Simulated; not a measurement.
# C₂H₈AlFSe: single points with varied inputs, part 2 of 2

Gaussian basis; the settings change from run to run. The steps go on from the part before.

### 7 wPBEh/def2-SVPD

This run has finite nuclei, the search for lower states set to off.

Input file in.yaml:

```yaml
crystal:
  periodic: [false, false, false]
  atoms:
    - {symbol: C, position_ang: [-1.899925, 0.355498, 0.147659]}
    - {symbol: Al, position_ang: [-0.121288, -0.151821, -0.488680]}
    - {symbol: C, position_ang: [0.815626, -1.758967, 0.115507]}
    - {symbol: F, position_ang: [0.309542, 0.424791, -2.003327]}
    - {symbol: Se, position_ang: [1.362747, 1.733274, 0.823265]}
    - {symbol: H, position_ang: [-1.989354, 0.268306, 1.235244]}
    - {symbol: H, position_ang: [-2.169441, 1.378700, -0.130501]}
    - {symbol: H, position_ang: [-2.664256, -0.299896, -0.284333]}
    - {symbol: H, position_ang: [1.868018, -1.768643, -0.183360]}
    - {symbol: H, position_ang: [0.357597, -2.656190, -0.315234]}
    - {symbol: H, position_ang: [0.774081, -1.876274, 1.203154]}
    - {symbol: H, position_ang: [2.516206, 1.511719, -0.058070]}
    - {symbol: H, position_ang: [0.860949, 2.804703, -0.046525]}
basis:
  gaussian: {orbitals: def2-SVPD, nuclear_model: gaussian}
hamiltonian: {xc: {name: wPBEh}}
scf: {lower_state_search: off}
output: {forces: true}
```

On the command line:

```
> dft run in.yaml --threads 4 --pin off --events-out ev --progress --plain --max-ram 11315MiB
```

Standard output:

```text
Functional definition: wPBEh
  name "wPBEh"
  cite "Heyd, Scuseria & Ernzerhof, J. Chem. Phys. 118, 8207 (2003) doi:10.1063/1.1564060"
  cite "Krukau, Vydrov, Izmaylov & Scuseria, J. Chem. Phys. 125, 224106 (2006) doi:10.1063/1.2404663"
  cite "Heyd & Scuseria, J. Chem. Phys. 120, 7274 (2004) doi:10.1063/1.1668634"
  cite "Ernzerhof & Perdew, J. Chem. Phys. 109, 3313 (1998) doi:10.1063/1.476928"
  cite "Perdew, Burke & Ernzerhof, Phys. Rev. Lett. 77, 3865 (1996) doi:10.1103/PhysRevLett.77.3865"
  parent pbe
  parameter a = 0.25
  parameter omega = 0.11/bohr
  exchange = wpbe_x - a*pbe_x_sr(omega) + a*exact_x_sr(omega)
  correlation = pbe_c
these checks for a lower state are left out or cut short: stability, starts, cluster_reference, orbital_swaps, neighbouring_geometries, increment
1860 factors; integrals over basis functions are off by at most 1.3e-3 eV
221 factors; integrals over basis functions are off by at most 5.9e-7 eV
mean field evaluation 1: about -76829.2790 eV, gradient 7.4e1 eV
mean field evaluation 2: about -76815.6637 eV, gradient 1.0e2 eV
mean field evaluation 4: about -76841.2783 eV, gradient 6.6e0 eV
mean field evaluation 8: about -76841.4049 eV, gradient 3.5e-1 eV
mean field evaluation 16: about -76841.4051 eV, gradient 1.1e-4 eV
mean field -76841.40512600 eV, -2823.8695534054 hartree, gradient 9.6e-6 eV, S^2 0.000000; 0 other end points of the search recorded, 0 dependent functions left out
the calculation of the forces begins
reference -76841.40520110 eV, -2823.8695561654 hartree; 38, 38 occupied and 154, 154 virtual orbitals, 1860 factors
Total energy: -76841.40520110 eV, -2823.8695561654 hartree
Atom 0 at    -1.899925     0.355498     0.147659 Å, force     0.199649    -0.054867    -0.084284 eV/Å
Atom 1 at    -0.121288    -0.151821    -0.488680 Å, force    -0.189534    -0.253747     0.684876 eV/Å
Atom 2 at     0.815626    -1.758967     0.115507 Å, force    -0.103428     0.180617    -0.080845 eV/Å
Atom 3 at     0.309542     0.424791    -2.003327 Å, force     0.204291     0.273336    -0.717093 eV/Å
Atom 4 at     1.362747     1.733274     0.823265 Å, force    -0.016607    -0.021748     0.101414 eV/Å
Atom 5 at    -1.989354     0.268306     1.235244 Å, force    -0.034101    -0.018566     0.250443 eV/Å
Atom 6 at    -2.169441     1.378700    -0.130501 Å, force    -0.077044     0.237211    -0.062929 eV/Å
Atom 7 at    -2.664256    -0.299896    -0.284333 Å, force    -0.178076    -0.139837    -0.090034 eV/Å
Atom 8 at     1.868018    -1.768643    -0.183360 Å, force     0.247677    -0.016375    -0.067737 eV/Å
Atom 9 at     0.357597    -2.656190    -0.315234 Å, force    -0.093932    -0.206162    -0.090104 eV/Å
Atom 10 at     0.774081    -1.876274     1.203154 Å, force    -0.004995    -0.040069     0.250275 eV/Å
Atom 11 at     2.516206     1.511719    -0.058070 Å, force     0.075898    -0.011480    -0.047514 eV/Å
Atom 12 at     0.860949     2.804703    -0.046525 Å, force    -0.029797     0.071688    -0.046467 eV/Å
Dipole moment:     0.289531     0.363486     0.450940 e Å
Checks for a lower state left out: stability, starts, cluster_reference, orbital_swaps, neighbouring_geometries, increment
```

Run time: 4.2 s. Hardware: 4 threads of Arm Neoverse V1, shared host; peak memory 0.61 GiB.

Largest force 0.794 eV/Å, dipole 3.11 D.

### 8 r2SCANh/def2-TZVPP

This run has atoms shaken by 0.08 Å, high accuracy.

Input file in.yaml:

```yaml
crystal:
  periodic: [false, false, false]
  atoms:
    - {symbol: C, position_ang: [-1.835250, 0.336698, 0.116345]}
    - {symbol: Al, position_ang: [-0.019736, -0.061779, -0.588962]}
    - {symbol: C, position_ang: [0.925997, -1.783504, 0.167798]}
    - {symbol: F, position_ang: [0.310464, 0.327535, -1.966538]}
    - {symbol: Se, position_ang: [1.392408, 1.627082, 0.859088]}
    - {symbol: H, position_ang: [-2.018604, 0.411230, 1.115999]}
    - {symbol: H, position_ang: [-2.086552, 1.410396, -0.018009]}
    - {symbol: H, position_ang: [-2.607118, -0.166147, -0.140769]}
    - {symbol: H, position_ang: [1.927690, -1.695319, -0.129165]}
    - {symbol: H, position_ang: [0.253458, -2.601062, -0.238362]}
    - {symbol: H, position_ang: [0.776156, -1.754784, 1.138683]}
    - {symbol: H, position_ang: [2.488830, 1.570400, -0.080686]}
    - {symbol: H, position_ang: [0.852488, 2.718339, 0.010913]}
basis:
  gaussian: {orbitals: def2-TZVPP}
hamiltonian: {xc: {name: r2SCANh}}
accuracy: high
output: {forces: true}
```

The command is unchanged.

Standard output:

```text
Functional definition: r2SCANh
  name "r2SCANh"
  cite "Bursch, Neugebauer, Ehlert & Grimme, J. Chem. Phys. 156, 134105 (2022) doi:10.1063/5.0086040"
  cite "Furness, Kaplan, Ning, Perdew & Sun, J. Phys. Chem. Lett. 11, 8208 (2020) doi:10.1021/acs.jpclett.0c02405"
  cite "Furness, Kaplan, Ning, Perdew & Sun, J. Phys. Chem. Lett. 11, 9248 (2020) doi:10.1021/acs.jpclett.0c03077"
  parent r2scan
  parameter a = 0.1
  parameter k0 = 0.174
  parameter k1 = 0.065
  parameter a1 = 4.9479
  exchange = (1 - a)*r2scan_x(k0 = k0, k1 = k1, a1 = a1) + a*exact_x
  correlation = r2scan_c
5167 factors; integrals over basis functions are off by at most 5.7e-8 eV
mean field evaluation 1: about -76850.2190 eV, gradient 9.0e1 eV
mean field evaluation 2: about -76804.7693 eV, gradient 1.3e2 eV
mean field evaluation 4: about -76866.8676 eV, gradient 1.0e1 eV
mean field evaluation 8: about -76867.1701 eV, gradient 9.2e-1 eV
mean field evaluation 16: about -76867.1722 eV, gradient 9.8e-5 eV
mean field -76867.17219686 eV, -2824.8164757938 hartree, gradient 6.1e-8 eV, S^2 0.000000; 0 other end points of the search recorded, 0 dependent functions left out
the calculation of the forces begins
reference -76867.17219787 eV, -2824.8164758312 hartree; 38, 38 occupied and 257, 257 virtual orbitals, 5167 factors
Total energy: -76867.17219787 eV, -2824.8164758312 hartree
Atom 0 at    -1.835250     0.336698     0.116345 Å, force     5.097645     4.604803    -0.241289 eV/Å
Atom 1 at    -0.019736    -0.061779    -0.588962 Å, force    -2.269221    -4.184650     9.401853 eV/Å
Atom 2 at     0.925997    -1.783504     0.167798 Å, force    -2.863995     1.075676    -5.115778 eV/Å
Atom 3 at     0.310464     0.327535    -1.966538 Å, force     2.083159     2.639083    -8.537773 eV/Å
Atom 4 at     1.392408     1.627082     0.859088 Å, force    -0.412411     0.665414    -0.199578 eV/Å
Atom 5 at    -2.018604     0.411230     1.115999 Å, force     0.474830    -0.551183     3.543012 eV/Å
Atom 6 at    -2.086552     1.410396    -0.018009 Å, force     0.060416    -0.243588    -1.001666 eV/Å
Atom 7 at    -2.607118    -0.166147    -0.140769 Å, force    -5.120222    -3.587676    -2.648045 eV/Å
Atom 8 at     1.927690    -1.695319    -0.129165 Å, force     1.341813    -0.753178    -0.465826 eV/Å
Atom 9 at     0.253458    -2.601062    -0.238362 Å, force     1.458645     0.578485     0.147442 eV/Å
Atom 10 at     0.776156    -1.754784     1.138683 Å, force    -0.369400     0.048431     4.888106 eV/Å
Atom 11 at     2.488830     1.570400    -0.080686 Å, force     0.519991    -0.202954    -0.182301 eV/Å
Atom 12 at     0.852488     2.718339     0.010913 Å, force    -0.001250    -0.088662     0.411844 eV/Å
Dipole moment:     0.337100     0.647678     0.299592 e Å
```

It took 43 s on 4 threads of Arm Neoverse V1, shared host; peak memory 2.8 GiB.

Largest force 10.538 eV/Å, dipole 3.79 D.

### 9 BHLYP/cc-pVDZ

This run has atoms shaken by 0.03 Å, a grid of angular degree 23.

Input file in.yaml:

```yaml
crystal:
  periodic: [false, false, false]
  atoms:
    - {symbol: C, position_ang: [-1.891974, 0.332977, 0.132396]}
    - {symbol: Al, position_ang: [-0.129352, -0.175083, -0.484650]}
    - {symbol: C, position_ang: [0.855639, -1.763485, 0.114869]}
    - {symbol: F, position_ang: [0.339612, 0.448275, -2.045769]}
    - {symbol: Se, position_ang: [1.376003, 1.719520, 0.811133]}
    - {symbol: H, position_ang: [-2.007014, 0.305115, 1.196197]}
    - {symbol: H, position_ang: [-2.183689, 1.387415, -0.100887]}
    - {symbol: H, position_ang: [-2.687363, -0.300836, -0.257764]}
    - {symbol: H, position_ang: [1.871800, -1.722387, -0.207603]}
    - {symbol: H, position_ang: [0.378176, -2.614812, -0.264422]}
    - {symbol: H, position_ang: [0.720295, -1.851053, 1.233538]}
    - {symbol: H, position_ang: [2.522686, 1.517958, -0.048495]}
    - {symbol: H, position_ang: [0.891230, 2.768755, -0.054404]}
basis:
  gaussian: {orbitals: cc-pVDZ, final_grid: {core_spheres: 8, valence_spheres: 7, degree: 23}}
hamiltonian: {xc: {name: BHLYP}}
output: {forces: true}
```

Same command.

Standard output:

```text
Functional definition: BHLYP
  name "BHLYP"
  cite "Becke, J. Chem. Phys. 98, 1372 (1993) doi:10.1063/1.464304"
  cite "Becke, Phys. Rev. A 38, 3098 (1988) doi:10.1103/PhysRevA.38.3098"
  cite "Lee, Yang & Parr, Phys. Rev. B 37, 785 (1988) doi:10.1103/PhysRevB.37.785"
  parameter a = 0.5
  exchange = (1 - a)*b88_x + a*exact_x
  correlation = lyp_c
1241 factors; integrals over basis functions are off by at most 1.3e-3 eV
mean field evaluation 1: about -76858.8510 eV, gradient 6.0e1 eV
mean field evaluation 2: about -76860.3824 eV, gradient 5.6e1 eV
mean field evaluation 4: about -76866.6679 eV, gradient 1.9e0 eV
mean field evaluation 8: about -76866.9007 eV, gradient 5.5e-2 eV
mean field evaluation 16: about -76866.9007 eV, gradient 4.6e-5 eV
mean field -76866.90074265 eV, -2824.8065000358 hartree, gradient 4.6e-5 eV, S^2 0.000000; 0 other end points of the search recorded, 0 dependent functions left out
the calculation of the forces begins
reference -76866.90099101 eV, -2824.8065091628 hartree; 38, 38 occupied and 89, 89 virtual orbitals, 1241 factors
Total energy: -76866.90099101 eV, -2824.8065091628 hartree
Atom 0 at    -1.891974     0.332977     0.132396 Å, force    -0.511314     1.217007    -0.521529 eV/Å
Atom 1 at    -0.129352    -0.175083    -0.484650 Å, force     0.521637     0.184508    -0.920070 eV/Å
Atom 2 at     0.855639    -1.763485     0.114869 Å, force    -0.973175     1.658418     1.812412 eV/Å
Atom 3 at     0.339612     0.448275    -2.045769 Å, force    -0.269122    -0.328204     0.824315 eV/Å
Atom 4 at     1.376003     1.719520     0.811133 Å, force    -0.082911    -0.138646     0.478572 eV/Å
Atom 5 at    -2.007014     0.305115     1.196197 Å, force     0.111221    -0.330911     1.098727 eV/Å
Atom 6 at    -2.183689     1.387415    -0.100887 Å, force     0.282163    -0.646771    -0.252546 eV/Å
Atom 7 at    -2.687363    -0.300836    -0.257764 Å, force    -0.143205    -0.174196    -0.244940 eV/Å
Atom 8 at     1.871800    -1.722387    -0.207603 Å, force     0.995166    -0.185145     0.024589 eV/Å
Atom 9 at     0.378176    -2.614812    -0.264422 Å, force    -0.662989    -1.663116    -0.903890 eV/Å
Atom 10 at     0.720295    -1.851053     1.233538 Å, force     0.602235     0.142495    -0.958102 eV/Å
Atom 11 at     2.522686     1.517958    -0.048495 Å, force     0.365552    -0.140810    -0.198902 eV/Å
Atom 12 at     0.891230     2.768755    -0.054404 Å, force    -0.235257     0.405371    -0.238637 eV/Å
Dipole moment:     0.243169     0.338307     0.502591 e Å
```

It took 2 s on 4 threads of Arm Neoverse V1, shared host; peak memory 0.3 GiB.

Largest force 2.642 eV/Å, dipole 3.14 D.

### 10 SPW92/def2-TZVPP

Set apart from the defaults: multiplicity 3, restricted open-shell orbitals, high accuracy.

Input file in.yaml:

```yaml
crystal:
  periodic: [false, false, false]
  atoms:
    - {symbol: C, position_ang: [-1.899925, 0.355498, 0.147659]}
    - {symbol: Al, position_ang: [-0.121288, -0.151821, -0.488680]}
    - {symbol: C, position_ang: [0.815626, -1.758967, 0.115507]}
    - {symbol: F, position_ang: [0.309542, 0.424791, -2.003327]}
    - {symbol: Se, position_ang: [1.362747, 1.733274, 0.823265]}
    - {symbol: H, position_ang: [-1.989354, 0.268306, 1.235244]}
    - {symbol: H, position_ang: [-2.169441, 1.378700, -0.130501]}
    - {symbol: H, position_ang: [-2.664256, -0.299896, -0.284333]}
    - {symbol: H, position_ang: [1.868018, -1.768643, -0.183360]}
    - {symbol: H, position_ang: [0.357597, -2.656190, -0.315234]}
    - {symbol: H, position_ang: [0.774081, -1.876274, 1.203154]}
    - {symbol: H, position_ang: [2.516206, 1.511719, -0.058070]}
    - {symbol: H, position_ang: [0.860949, 2.804703, -0.046525]}
basis:
  gaussian: {orbitals: def2-TZVPP}
magnetization: {spin_polarized: false, initial_magnetization: 2}
hamiltonian: {xc: {name: SPW92}}
accuracy: high
output: {forces: true}
```

Launched as before.

Standard output:

```text
Functional definition: SPW92
  name "SPW92"
  cite "Dirac, Proc. Camb. Phil. Soc. 26, 376 (1930) doi:10.1017/S0305004100016108"
  cite "Slater, Phys. Rev. 81, 385 (1951) doi:10.1103/PhysRev.81.385"
  cite "Perdew & Wang, Phys. Rev. B 45, 13244 (1992) doi:10.1103/PhysRevB.45.13244"
  exchange = slater_x
  correlation = pw_c
5182 factors; integrals over basis functions are off by at most 5.5e-8 eV
mean field evaluation 1: about -76676.1709 eV, gradient 1.1e2 eV
mean field evaluation 2: about -76676.1658 eV, gradient 1.1e2 eV
mean field evaluation 4: about -76694.5870 eV, gradient 5.5e1 eV
mean field evaluation 8: about -76706.8260 eV, gradient 1.0e1 eV
mean field evaluation 16: about -76707.2709 eV, gradient 2.0e-2 eV
mean field evaluation 32: about -76704.8186 eV, gradient 1.7e1 eV
mean field evaluation 64: about -76707.1394 eV, gradient 9.2e-1 eV
mean field evaluation 96: about -76707.2045 eV, gradient 4.2e-1 eV
mean field evaluation 128: about -76657.5058 eV, gradient 9.9e1 eV
mean field evaluation 160: about -76698.2044 eV, gradient 2.3e1 eV
mean field -76707.27091039 eV, -2818.9402119013 hartree, gradient 5.1e-8 eV, S^2 2.000000; 10 other end points of the search recorded, 0 dependent functions left out
the calculation of the forces begins
reference -76707.27091488 eV, -2818.9402120661 hartree; 39, 37 occupied and 256, 258 virtual orbitals, 5182 factors
Total energy: -76707.27091488 eV, -2818.9402120661 hartree
Atom 0 at    -1.899925     0.355498     0.147659 Å, force     0.072171     0.300164     0.107004 eV/Å
Atom 1 at    -0.121288    -0.151821    -0.488680 Å, force    -0.085829    -0.102342    -0.062091 eV/Å
Atom 2 at     0.815626    -1.758967     0.115507 Å, force     0.278719     0.141856     0.106904 eV/Å
Atom 3 at     0.309542     0.424791    -2.003327 Å, force    -0.039085    -0.057732     0.440694 eV/Å
Atom 4 at     1.362747     1.733274     0.823265 Å, force    -1.992958    -2.580231     4.100745 eV/Å
Atom 5 at    -1.989354     0.268306     1.235244 Å, force     0.168215    -0.001111     0.223502 eV/Å
Atom 6 at    -2.169441     1.378700    -0.130501 Å, force     0.009495     0.218057    -0.054645 eV/Å
Atom 7 at    -2.664256    -0.299896    -0.284333 Å, force    -0.057494    -0.326848    -0.318492 eV/Å
Atom 8 at     1.868018    -1.768643    -0.183360 Å, force     0.208698     0.062891    -0.058400 eV/Å
Atom 9 at     0.357597    -2.656190    -0.315234 Å, force    -0.310063    -0.131531    -0.314740 eV/Å
Atom 10 at     0.774081    -1.876274     1.203154 Å, force    -0.037716     0.160585     0.225077 eV/Å
Atom 11 at     2.516206     1.511719    -0.058070 Å, force     1.911532     0.364145    -2.206678 eV/Å
Atom 12 at     0.860949     2.804703    -0.046525 Å, force    -0.125685     1.952097    -2.188880 eV/Å
Dipole moment:    -0.132770    -0.176066     0.334777 e Å
```

Run time: 52 s. Hardware: 4 threads of Arm Neoverse V1, shared host; peak memory 2.6 GiB.

Largest force 5.239 eV/Å, dipole 1.93 D.

### 11 The runs in one table

| level | charge | multiplicity | geometry | functions | energy (eV) | time |
| --- | --- | --- | --- | --- | --- | --- |
| LC-wPBE/cc-pVTZ-DK | 0 | 3 | scaled | 279 | -77632.051 | 41 s |
| B2PLYP/pcseg-2 | 0 | 1 | relaxed | 279 | -76856.533 | 17 s |
| B97M-V/aug-pcseg-2 | 1 | 2 | shaken | 431 | -76848.914 | 69 s |
| CAM-B3LYP/ANO-RCC-VTZP | 0 | 1 | scaled | 279 | -77659.373 | 13 s |
| rPW86-PBE/STO-3G | 1 | 2 | shaken | 50 | -76007.331 | 6 s |
| wPBEh/def2-SVPD | 0 | 1 | relaxed | 192 | -76841.405 | 4.2 s |
| r2SCANh/def2-TZVPP | 0 | 1 | shaken | 295 | -76867.172 | 43 s |
| BHLYP/cc-pVDZ | 0 | 1 | shaken | 127 | -76866.901 | 2 s |
| SPW92/def2-TZVPP | 0 | 3 | relaxed | 295 | -76707.271 | 52 s |

### 12 What came out

The summary covers parts 1 to 2.

| quantity | value |
| --- | --- |
| runs | 9 |
| quickest | BHLYP/cc-pVDZ, 2 s |
| slowest | B97M-V/aug-pcseg-2, 69 s |
| spread of total energies, same state and geometry | 15.1 eV |
| dipole, same state and geometry | 3.11 to 3.13 D |

B97M-V/aug-pcseg-2 took 33 times as long as BHLYP/cc-pVDZ. The jobs differ in tasks and options as well as level. The totals spread over 15 eV; they can't be compared across methods or bases. At the PBE0-D4/def2-TZVP geometry and in the same state, the sound runs without point charges leave forces up to 0.79 eV/Å (wPBEh/def2-SVPD), against 10.5 eV/Å where the atoms were moved.
